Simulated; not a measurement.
# Ge: sliding across a plane

This session takes Ge and sets out to slide the crystal rigidly across a (-1 1 0) plane.

Program: an electronic-structure code. Level of theory: DFT r2SCAN, scalar-relativistic, plane waves, PAW. These are calculated values, not measurements.

2 further runs of the same task are left out: 2 set aside as unsound or not needed.

## 1. The system as given

The structure is tetragonal, space group I4_1/amd (No. 141). The conventional cell has a = 5.147 Å, b = 5.147 Å, c = 2.818 Å, α = 90.00°, β = 90.00°, γ = 90.00°. Ge (site symmetry -4m2) is surrounded by 6 Ge at 2.67 to 2.82 Å.

Coordinates:

```xyz
8
Lattice="0.0000 0.0000 -2.8182 -2.5735 -2.5735 -1.4091 -10.2940 10.2940 0.0000" Properties=species:S:1:pos:R:3 pbc="T T T"
Ge   -2.5735    0.0000   -2.1136
Ge  -10.2940    7.7205   -0.7045
Ge   -7.7205    5.1470   -2.1136
Ge   -5.1470    2.5735   -0.7045
Ge   -5.1470    0.0000   -1.4091
Ge   -2.5735   -2.5735   -2.8182
Ge  -10.2940    5.1470   -1.4091
Ge   -7.7205    2.5735   -2.8182
```

It goes back to an entry of the Materials Project, which need not be the stable form.

It is built from the cell relaxed beforehand with the same method (18.66 Å³/atom).

## 2. The reference: the undisturbed cell on the scan's mesh

File input.yaml:

```yaml
crystal:
  lattice:
    - [0.0, 0.0, -2.8181728456]
    - [-2.573490222, -2.573490222, -1.4090864228]
    - [-10.2939608881, 10.2939608881, 0.0]
  atoms:
    - { symbol: Ge, position: [0.5, 0.5, 0.125] }
    - { symbol: Ge, position: [0.0, 0.5, 0.875] }
    - { symbol: Ge, position: [0.5, 0.5, 0.625] }
    - { symbol: Ge, position: [0.0, 0.5, 0.375] }
    - { symbol: Ge, position: [0.0, 1.0, 0.25] }
    - { symbol: Ge, position: [0.5, 1.0, 0.0] }
    - { symbol: Ge, position: [0.0, 1.0, 0.75] }
    - { symbol: Ge, position: [0.5, 1.0, 0.5] }
basis:
  ecutwfc: 500
kpoints:
  mp_grid: { grid: [22, 16, 4] }
hamiltonian:
  xc: r2scan
scf:
  occupations: { method: gaussian, width: 0.15 }
output:
  forces: true
  stress: true
  eigenvalues: true
```

Command:

```bash
dft run input.yaml --threads 2 --pin off --max-ram 5120MiB --backend cpu --events-out ev --progress --plain --runs-dir out
```

Standard output, shortened:

```text
Warning: crystal.symmetry: narrowed to the stabiliser of the k-point mesh — unitary ops 32 → 16; excluded 16 operations that carry a point of the 22×16×4 mesh (shift [0, 0, 0]) off the mesh (the run samples exactly the mesh kpoints.mp_grid names, as under crystal.symmetry.detect: false, [...]
Warning: RAYON_NUM_THREADS=2 ignored (pool sized by the plan → 2); use --threads N
[...]
Pseudopotentials: kind: paw
Pseudopotential: Ge, paw, valence charge 14, recommended cutoff 500 eV (meta_gga), Ge.paw
Functional definition: r2SCAN
[...]
Crystal: 8 atoms, lattice volume = 149.315 Å³
Basis set: ecut = 500 eV, 3769 PW (Γ), exchange–correlation on 96×120×432 points (64 copies of the dense FFT grid, shifted against one another)
Bands: 68, of which v1, the nominal top of the filled ones, is band 56 counted from 1 (55 counted from 0)
Symmetry: 16 space group operations
k-points: 534 of 1408
[...]
SCF iter   1: F=—  HF=-34420.256851 eV  |F-HF|=—  |Δ(HF+E_count)|=         —  Δρ=7.21e-3  dr2=2.44e-2  dr2_τ=6.97e-3  ethr=1.77e-3  ⟨swp⟩=5.3  Hψ=124664  notcnv=0  defer=85
[...]
SCF iter   7: F=-34420.362457 eV  HF=-34420.362457 eV  |F-HF|=1.96e-9  |Δ(HF+E_count)|=   2.91e-8  Δρ=1.63e-6  dr2=2.87e-9  dr2_τ=5.52e-11  ethr=7.06e-11  ⟨swp⟩=1.6  Hψ=105389  notcnv=0
[...]
SCF converged after 7 iterations
Free energy (F): -34420.362457 eV
[...]
E sigma→0 (E₀):  -34420.346901 eV
Entropy (-TS):   -0.031111 eV (-3.889 meV/atom)
Fermi energy:    10.959340 eV
[...]
--- Forces (eV/Å), atoms counted from 1 ---
  atom   1  Ge     0.00160185    -0.00160185     0.00000000
  atom   2  Ge     0.00160185    -0.00160185    -0.00000000
  atom   3  Ge     0.00160185    -0.00160185     0.00000000
  atom   4  Ge     0.00160185    -0.00160185     0.00000000
  atom   5  Ge    -0.00160185     0.00160185    -0.00000000
  atom   6  Ge    -0.00160185     0.00160185    -0.00000000
  atom   7  Ge    -0.00160185     0.00160185    -0.00000000
  atom   8  Ge    -0.00160185     0.00160185     0.00000000
[...]
--- Stress (GPa, compression-positive) ---
       -0.253690       0.027144      -0.067663
        0.027144      -0.253690      -0.067663
       -0.067663      -0.067663       0.360750
  P = ⅓ Tr σ = -0.0489 GPa (-0.489 kbar)
--- Band table (eV; the first three rows and the last of 534) ---
[...]
```

Run time: 2 min. Hardware: 2 threads of Intel Xeon 6975P-C (Granite Rapids), shared host; peak memory 4 GiB.

The cell is repeated 4 times, 8 atoms in all. The reference gives a free energy of -34420.3625 eV, pressure -0.05 GPa, largest force 0.002 eV/Å and gap on the mesh none (metal).

## 3. Setting up sliding across a plane

The cut lies on the cell's a–b face, a (-1 1 0) plane of area 10.26 Å², between layers 1.82 Å apart (Ge below, Ge above); the cell is 14.6 Å thick. Vector c is tilted by f times 1·a + 0·b (length 2.818 Å) with the atoms' Cartesian places fixed: one unrelaxed fault per cell.

## 4. At f = 0.200

File input.yaml:

```yaml
crystal:
  lattice:
    - [0.0, 0.0, -2.8181728456]
    - [-2.573490222, -2.573490222, -1.4090864228]
    - [-10.2939608881, 10.2939608881, -0.5636345691]
  atoms:
    - { symbol: Ge, position: [0.4875, 0.5, 0.0625] }
    - { symbol: Ge, position: [-0.1625, 0.5, 0.8125] }
    - { symbol: Ge, position: [0.3875, 0.5, 0.5625] }
    - { symbol: Ge, position: [-0.0625, 0.5, 0.3125] }
    - { symbol: Ge, position: [-0.0375, 1.0, 0.1875] }
    - { symbol: Ge, position: [0.3125, 1.0, 0.9375] }
    - { symbol: Ge, position: [-0.1375, 1.0, 0.6875] }
    - { symbol: Ge, position: [0.4125, 1.0, 0.4375] }
basis:
  ecutwfc: 500
kpoints:
  mp_grid: { grid: [22, 16, 4] }
hamiltonian:
  xc: r2scan
scf:
  occupations: { method: gaussian, width: 0.15 }
output:
  forces: true
  stress: true
  eigenvalues: true
  write_density: true
  write_potential: true
  elf: true
  volumetric_format: npy
```

Command:

```bash
dft run input.yaml --threads 2 --pin off --max-ram 5120MiB --backend cpu --events-out ev --progress --plain --runs-dir out
```

Standard output, shortened:

```text
Warning: RAYON_NUM_THREADS=2 ignored (pool sized by the plan → 2); use --threads N
[...]
[... 3 set-up lines as earlier in the session ...]
[...]
Crystal: 8 atoms, lattice volume = 149.315 Å³
Basis set: ecut = 500 eV, 3765 PW (Γ), exchange–correlation on 96×120×432 points (64 copies of the dense FFT grid, shifted against one another)
Bands: 68, of which v1, the nominal top of the filled ones, is band 56 counted from 1 (55 counted from 0)
Symmetry: 2 space group operations
Space group: P-1 (ITA 2), of the structure as read, at distance tolerance 5.3e-5 Å
k-points: 708 of 1408
[...]
SCF iter   1: F=—  HF=-34420.142510 eV  |F-HF|=—  |Δ(HF+E_count)|=         —  Δρ=7.20e-3  dr2=2.94e-2  dr2_τ=6.89e-3  ethr=1.77e-3  ⟨swp⟩=5.3  Hψ=165735  notcnv=0  defer=93
[...]
SCF iter   7: F=-34420.247520 eV  HF=-34420.247520 eV  |F-HF|=9.68e-8  |Δ(HF+E_count)|=   1.09e-7  Δρ=5.78e-6  dr2=5.97e-8  dr2_τ=4.56e-10  ethr=8.93e-11  ⟨swp⟩=11.3  Hψ=331579  notcnv=0
[...]
SCF converged after 7 iterations
Free energy (F): -34420.247520 eV
[...]
E sigma→0 (E₀):  -34420.231170 eV
Entropy (-TS):   -0.032700 eV (-4.087 meV/atom)
Fermi energy:    10.968439 eV
[...]
--- Forces (eV/Å), atoms counted from 1 ---
  atom   1  Ge     0.04811903     0.14696414     0.20479985
  atom   2  Ge    -0.00808598    -0.10785374    -0.08802025
  atom   3  Ge     0.00233652     0.00053222    -0.00628476
  atom   4  Ge    -0.01312548    -0.02362504     0.01581714
  atom   5  Ge     0.00808598     0.10785374     0.08802025
  atom   6  Ge    -0.04811903    -0.14696414    -0.20479985
  atom   7  Ge     0.01312548     0.02362504    -0.01581714
  atom   8  Ge    -0.00233652    -0.00053222     0.00628476
[...]
--- Stress (GPa, compression-positive) ---
       -0.366698      -0.085932      -1.000971
       -0.085932       0.731961       1.409269
       -1.000971       1.409269       0.252782
  P = ⅓ Tr σ = 0.2060 GPa (2.060 kbar)
--- Band table (eV; the first three rows and the last of 708) ---
[...]
```

Wall time 3.2 min (2 threads of Intel Xeon 6975P-C (Granite Rapids), shared host); peak memory 4.6 GiB.

Density in a lattice plane of the grid's cell (edges 2.82 and 14.57 Å, at 0.000 of the third edge), which holds Ge.

Ten even steps from ' ' (0.07 e/Å³) to '@' (36.58 e/Å³):
```
  ::@@      
    ..      
            
            
            
::        @@
          ..
            
            
            
    ++++    
            
            
            
            
%%        ::
            
            
            
            
```
Columns run along the first of these edges and rows up along the second, over one cell in 6 and 20 even steps from the bottom left corner. Atoms in the plane (fractional): Ge at (0.96, 0.19), Ge at (0.31, 0.94), Ge at (0.86, 0.69), Ge at (0.41, 0.44).

ELF in the same plane.

Ten even steps from ' ' (0.02) to '@' (0.50):
```
%%..  --%%@@
%%++--**%%##
--**%%**--..
::......::--
%%##==##%%##
..##@@%%--  
++%%%%%%##--
##==..::**##
..::::::....
++%%##%%%%++
@@**    **@@
%%##====##%%
..++####++::
::........::
##%%**==%%%%
  ==%%@@##..
--##@@%%%%++
##**::..==##
..::--::....
%%%%%%%%##==
```
Columns run along the first of these edges and rows up along the second, over one cell in 6 and 20 even steps from the bottom left corner. Atoms in the plane (fractional): Ge at (0.96, 0.19), Ge at (0.31, 0.94), Ge at (0.86, 0.69), Ge at (0.41, 0.44).

Both are smooth fields of the valence electrons: close to the nuclei they are not physical.

The highest ELF values outside the cores: 0.70 on the Ge–Ge line, 1.3 Å from Ge.

## 5. Point f = 0.400

File input.yaml:

```yaml
crystal:
  lattice:
    - [0.0, 0.0, -2.8181728456]
    - [-2.573490222, -2.573490222, -1.4090864228]
    - [-10.2939608881, 10.2939608881, -1.1272691382]
  atoms:
    - { symbol: Ge, position: [0.475, 0.5, 0.0625] }
    - { symbol: Ge, position: [-0.325, 0.5, 0.8125] }
    - { symbol: Ge, position: [0.275, 0.5, 0.5625] }
    - { symbol: Ge, position: [-0.125, 0.5, 0.3125] }
    - { symbol: Ge, position: [-0.075, 1.0, 0.1875] }
    - { symbol: Ge, position: [0.125, 1.0, 0.9375] }
    - { symbol: Ge, position: [-0.275, 1.0, 0.6875] }
    - { symbol: Ge, position: [0.325, 1.0, 0.4375] }
basis:
  ecutwfc: 500
kpoints:
  mp_grid: { grid: [22, 16, 4] }
hamiltonian:
  xc: r2scan
scf:
  occupations: { method: gaussian, width: 0.15 }
output:
  forces: true
  stress: true
  eigenvalues: true
```

Command:

```bash
dft run input.yaml --threads 2 --pin off --max-ram 5120MiB --backend cpu --events-out ev --progress --plain --runs-dir out
```

Standard output, shortened:

```text
Warning: RAYON_NUM_THREADS=2 ignored (pool sized by the plan → 2); use --threads N
[...]
[... 3 set-up lines as earlier in the session ...]
[...]
Crystal: 8 atoms, lattice volume = 149.315 Å³
Basis set: ecut = 500 eV, 3767 PW (Γ), exchange–correlation on 96×120×432 points (64 copies of the dense FFT grid, shifted against one another)
Bands: 68, of which v1, the nominal top of the filled ones, is band 56 counted from 1 (55 counted from 0)
[... 2 set-up lines as earlier in the session ...]
k-points: 708 of 1408
[...]
SCF iter   1: F=—  HF=-34419.962303 eV  |F-HF|=—  |Δ(HF+E_count)|=         —  Δρ=7.24e-3  dr2=5.49e-2  dr2_τ=6.73e-3  ethr=1.77e-3  ⟨swp⟩=5.3  Hψ=165682  notcnv=0  defer=94
[...]
SCF iter   9: F=-34420.064662 eV  HF=-34420.064662 eV  |F-HF|=7.20e-9  |Δ(HF+E_count)|=   2.77e-8  Δρ=1.15e-6  dr2=9.87e-9  dr2_τ=3.01e-11  ethr=8.93e-11  ⟨swp⟩=3.1  Hψ=130823  notcnv=0
[...]
SCF converged after 9 iterations
Free energy (F): -34420.064662 eV
[...]
E sigma→0 (E₀):  -34420.047271 eV
Entropy (-TS):   -0.034782 eV (-4.348 meV/atom)
Fermi energy:    10.993115 eV
[...]
--- Forces (eV/Å), atoms counted from 1 ---
  atom   1  Ge    -0.06271402     0.15004685     0.10368252
  atom   2  Ge     0.07623602    -0.16869419    -0.06587078
  atom   3  Ge    -0.00236146     0.00100796    -0.00397448
  atom   4  Ge    -0.01422387    -0.02331319     0.00989036
  atom   5  Ge    -0.07623602     0.16869419     0.06587078
  atom   6  Ge     0.06271402    -0.15004685    -0.10368252
  atom   7  Ge     0.01422387     0.02331319    -0.00989036
  atom   8  Ge     0.00236146    -0.00100796     0.00397448
[...]
--- Stress (GPa, compression-positive) ---
        0.588414      -0.225765       0.165767
       -0.225765       1.191152       1.812703
        0.165767       1.812703       0.244644
  P = ⅓ Tr σ = 0.6747 GPa (6.747 kbar)
--- Band table (eV; the first three rows and the last of 708) ---
[...]
```

It took 2.9 min on 2 threads of Intel Xeon 6975P-C (Granite Rapids), shared host; peak memory 4.6 GiB.

## 6. f = 0.100

File input.yaml:

```yaml
crystal:
  lattice:
    - [0.0, 0.0, -2.8181728456]
    - [-2.573490222, -2.573490222, -1.4090864228]
    - [-10.2939608881, 10.2939608881, -0.2818172846]
  atoms:
    - { symbol: Ge, position: [0.49375, 0.5, 0.0625] }
    - { symbol: Ge, position: [-0.08125, 0.5, 0.8125] }
    - { symbol: Ge, position: [0.44375, 0.5, 0.5625] }
    - { symbol: Ge, position: [-0.03125, 0.5, 0.3125] }
    - { symbol: Ge, position: [-0.01875, 1.0, 0.1875] }
    - { symbol: Ge, position: [0.40625, 1.0, 0.9375] }
    - { symbol: Ge, position: [-0.06875, 1.0, 0.6875] }
    - { symbol: Ge, position: [0.45625, 1.0, 0.4375] }
basis:
  ecutwfc: 500
kpoints:
  mp_grid: { grid: [22, 16, 4] }
hamiltonian:
  xc: r2scan
scf:
  occupations: { method: gaussian, width: 0.15 }
output:
  forces: true
  stress: true
  eigenvalues: true
```

Command:

```bash
dft run input.yaml --threads 2 --pin off --max-ram 5120MiB --backend cpu --events-out ev --progress --plain --runs-dir out
```

Standard output, shortened:

```text
Warning: RAYON_NUM_THREADS=2 ignored (pool sized by the plan → 2); use --threads N
[...]
[... 3 set-up lines as earlier in the session ...]
[...]
Crystal: 8 atoms, lattice volume = 149.315 Å³
Basis set: ecut = 500 eV, 3771 PW (Γ), exchange–correlation on 96×120×432 points (64 copies of the dense FFT grid, shifted against one another)
Bands: 68, of which v1, the nominal top of the filled ones, is band 56 counted from 1 (55 counted from 0)
[... 2 set-up lines as earlier in the session ...]
k-points: 708 of 1408
[...]
SCF iter   1: F=—  HF=-34420.225018 eV  |F-HF|=—  |Δ(HF+E_count)|=         —  Δρ=7.21e-3  dr2=2.49e-2  dr2_τ=6.94e-3  ethr=1.77e-3  ⟨swp⟩=5.3  Hψ=165737  notcnv=0  defer=95
[...]
SCF iter   7: F=-34420.330504 eV  HF=-34420.330504 eV  |F-HF|=2.31e-8  |Δ(HF+E_count)|=   3.04e-8  Δρ=2.91e-6  dr2=9.97e-9  dr2_τ=1.25e-10  ethr=8.93e-11  ⟨swp⟩=8.3  Hψ=187244  notcnv=0
[...]
SCF converged after 7 iterations
Free energy (F): -34420.330504 eV
[...]
E sigma→0 (E₀):  -34420.314840 eV
Entropy (-TS):   -0.031327 eV (-3.916 meV/atom)
Fermi energy:    10.961020 eV
[...]
--- Forces (eV/Å), atoms counted from 1 ---
  atom   1  Ge     0.05061070     0.07978631     0.13711051
  atom   2  Ge    -0.01773106    -0.04600580    -0.04984831
  atom   3  Ge     0.00339632     0.00187333    -0.00353805
  atom   4  Ge    -0.00608036    -0.01020118     0.00850138
  atom   5  Ge     0.01773106     0.04600580     0.04984831
  atom   6  Ge    -0.05061070    -0.07978631    -0.13711051
  atom   7  Ge     0.00608036     0.01020118    -0.00850138
  atom   8  Ge    -0.00339632    -0.00187333     0.00353805
[...]
--- Stress (GPa, compression-positive) ---
       -0.471556      -0.004198      -0.707616
       -0.004198       0.219320       0.705416
       -0.707616       0.705416       0.317187
  P = ⅓ Tr σ = 0.0217 GPa (0.217 kbar)
--- Band table (eV; the first three rows and the last of 708) ---
[...]
```

Run time: 2.4 min. Hardware: 2 threads of Intel Xeon 6975P-C (Granite Rapids), shared host; peak memory 4.6 GiB.

(Part 1 of 2 ends here.)
